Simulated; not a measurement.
# AsAu3: which structure is lowest

2 trial structures of AsAu3 are relaxed, then compared.

Computed with an electronic-structure code (DFT PBE, scalar-relativistic, plane waves, PAW, unless a step's input says otherwise).

### Step 1. The starting structure

The structure is hexagonal, space group P6_3/mmc (No. 194). The conventional cell has a = 5.959 Å, b = 5.959 Å, c = 4.809 Å, α = 90.00°, β = 90.00°, γ = 120.00°. As (site symmetry -6m2) has 12 Au at 2.96 to 2.98 Å as nearest neighbours. Au (site symmetry mm2) has 4 As at 2.96 to 2.98 Å and 8 Au at 2.96 to 2.98 Å as nearest neighbours.

As a file:

```cif
data_structure
_symmetry_space_group_name_H-M 'P 1'
_symmetry_Int_Tables_number 1
_cell_length_a 5.9590
_cell_length_b 5.9590
_cell_length_c 4.8089
_cell_angle_alpha 90.000
_cell_angle_beta 90.000
_cell_angle_gamma 120.000
_cell_volume 147.88
loop_
_atom_site_label
_atom_site_type_symbol
_atom_site_fract_x
_atom_site_fract_y
_atom_site_fract_z
_atom_site_occupancy
As1 As 0.66667 0.33333 0.25000 1
As2 As 0.33333 0.66667 0.75000 1
Au1 Au 0.33366 0.16683 0.75000 1
Au2 Au 0.83317 0.16683 0.75000 1
Au3 Au 0.83317 0.66634 0.75000 1
Au4 Au 0.66634 0.83317 0.25000 1
Au5 Au 0.16683 0.83317 0.25000 1
Au6 Au 0.16683 0.33366 0.25000 1
```

This is candidate A: structure listed in a database for this formula (P6_3/mmc, No. 194).

### Step 2. Quick check of gap, pressure and forces (candidate A)

Input file input.yaml:

```yaml
crystal:
  lattice:
    - [5.9589854558, 0.0, 0.0]
    - [-2.9794927279, 5.1606327855, 0.0]
    - [0.0, 0.0, 4.808907]
  atoms:
    - { symbol: As, position: [0.66666667, 0.33333333, 0.25] }
    - { symbol: As, position: [0.33333333, 0.66666667, 0.75] }
    - { symbol: Au, position: [0.333663, 0.1668315, 0.75] }
    - { symbol: Au, position: [0.8331685, 0.1668315, 0.75] }
    - { symbol: Au, position: [0.8331685, 0.666337, 0.75] }
    - { symbol: Au, position: [0.666337, 0.8331685, 0.25] }
    - { symbol: Au, position: [0.1668315, 0.8331685, 0.25] }
    - { symbol: Au, position: [0.1668315, 0.333663, 0.25] }
basis:
  ecutwfc: 420
kpoints:
  mp_grid: { grid: [6, 6, 4] }
hamiltonian:
  xc: pbe
scf:
  occupations: { method: gaussian, width: 0.1 }
  lower_state_search: "off"
output:
  forces: true
  stress: true
  eigenvalues: true
```

Run with:

```
> dft run input.yaml --threads 1 --pin off --max-ram 2560MiB --backend cpu --events-out ev --progress --plain --runs-dir out
```

Log (excerpt; [...] marks lines left out):

```text
[...]
SCF converged after 7 iterations
Free energy (F): -88607.025157 eV
[...]
E sigma→0 (E₀):  -88607.014849 eV
Entropy (-TS):   -0.020616 eV (-2.577 meV/atom)
Fermi energy:    17.220143 eV
[...]
--- Forces (eV/Å), atoms counted from 1 ---
  atom   1  As    -0.00000000    -0.00000000     0.00000000
  atom   2  As     0.00000000     0.00000000     0.00000000
  atom   3  Au    -0.02790695    -0.01611209     0.00000000
  atom   4  Au     0.02790695    -0.01611209     0.00000000
  atom   5  Au     0.00000000     0.03222418     0.00000000
  atom   6  Au     0.02790695     0.01611209     0.00000000
  atom   7  Au    -0.02790695     0.01611209     0.00000000
  atom   8  Au    -0.00000000    -0.03222418     0.00000000
[...]
--- Stress (GPa, compression-positive) ---
       -0.965423       0.000000       0.000000
       -0.000000      -0.965423       0.000000
        0.000000       0.000000      -0.623850
  P = ⅓ Tr σ = -0.8516 GPa (-8.516 kbar)
--- Band table (eV; the first three rows and the last of 21) ---
[...]
```

Run time: 4.2 s. Hardware: 1 thread of AMD EPYC 9B45 (Zen 5), shared host; peak memory 0.56 GiB.

The probe gives pressure -0.9 GPa, largest force 0.03 eV/Å, gap on this mesh none (metal). The gap decides the next run's mesh: 6×6×8 points.

(Continued in part 2 of 4.)
